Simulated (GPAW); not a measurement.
Wanted: an ASE script for a GPAW 26.7.0 run.

| Property | Result |
| --- | --- |
| Task | relaxation of cell and atoms |
| Functional | PBEsol |
| Potentials or basis | PAW data sets generated in the run's folder for this functional |
| Cutoff | 600 eV |
| Basis | pw |
| k mesh | 7 × 7 × 7 |
| Occupations | fermi-dirac, width 0.05 eV |
| Spin | no spin polarisation |
| Target pressure | 20 GPa |
| Maxiter | 150 |
| Optimizer | BFGS |
| Fmax | 0.02 eV/Å |
| Max steps | 60 |
| Target pressure | 20 GPa |
| Convergence | density=1e-05 forces=0.0001 |

The system is Al3Pd.

```
CELL_PARAMETERS angstrom
3.94691 0.00000 0.00000
0.00000 3.94691 0.00000
0.00000 0.00000 3.94691
ATOMIC_POSITIONS crystal
Pd 0.00000 0.00000 0.00000
Al 0.50000 0.50000 0.00000
Al 0.50000 0.00000 0.50000
Al 0.00000 0.50000 0.50000
```

The cell comes from a database or a generator and needn't be the stable form of this composition.

One way to write it, as run:

run.py

```python
from ase import Atoms
from ase.filters import FrechetCellFilter
from ase.io import write
from ase.optimize import BFGS
from ase.units import GPa
from gpaw import GPAW, PW, setup_paths

setup_paths.insert(0, '.')

atoms = Atoms(['Pd', 'Al', 'Al', 'Al'],
              cell=[[3.94691, 0.0, 0.0],
                    [0.0, 3.94691, 0.0],
                    [0.0, 0.0, 3.94691]],
              scaled_positions=[[0.0, 0.0, 0.0],
                                [0.5, 0.5, 0.0],
                                [0.5, 0.0, 0.5],
                                [0.0, 0.5, 0.5]],
              pbc=True)

calc = GPAW(mode=PW(600),
            xc='PBEsol',
            kpts={'size': (7, 7, 7), 'gamma': True},
            occupations={'name': 'fermi-dirac', 'width': 0.05},
            nbands=26,
            convergence={'density': 1e-05, 'forces': 0.0001},
            maxiter=150,
            txt='gpaw.txt')
atoms.calc = calc
opt = BFGS(FrechetCellFilter(atoms, scalar_pressure=20 * GPa), trajectory='relax.traj', logfile='-')
done = opt.run(fmax=0.02, steps=60)
calc.write('gs.gpw')
write('result.traj', atoms)
print('Converged:', done)
print('Cell:', atoms.cell.cellpar().round(4))
print('Volume:', round(atoms.get_volume(), 4))
print(atoms.get_scaled_positions().round(5))
```

Potentials or basis: PAW data sets generated in the run's folder for this functional, pw.

Command:

```sh
$ gpaw-setup -f PBEsol Al Pd
$ OMP_NUM_THREADS=1 python run.py
```

It gave:

| Item | Value |
| --- | --- |
| Relaxed volume | 13.34 Å³/atom |
| Relaxed cell | a = 3.765 Å, b = 3.765 Å, c = 3.765 Å, α = 90.00°, β = 90.00°, γ = 90.00° |
| Space group after relaxing (to 0.05 Å) | Pm-3m (No. 221) |
| Energy change on relaxing (the enthalpy is what falls) | +101.2 meV/atom |
| Ionic steps | 5 |
| Pressure after relaxing | 20.0 GPa |
| Band gap on the k mesh | none (metal or under the smearing width) |

Caveat: the real-space grid changes only in steps as the cell moves.

It took 87 s on 1 thread of Arm Neoverse V2, on a shared host, peak memory 0.2 GiB.
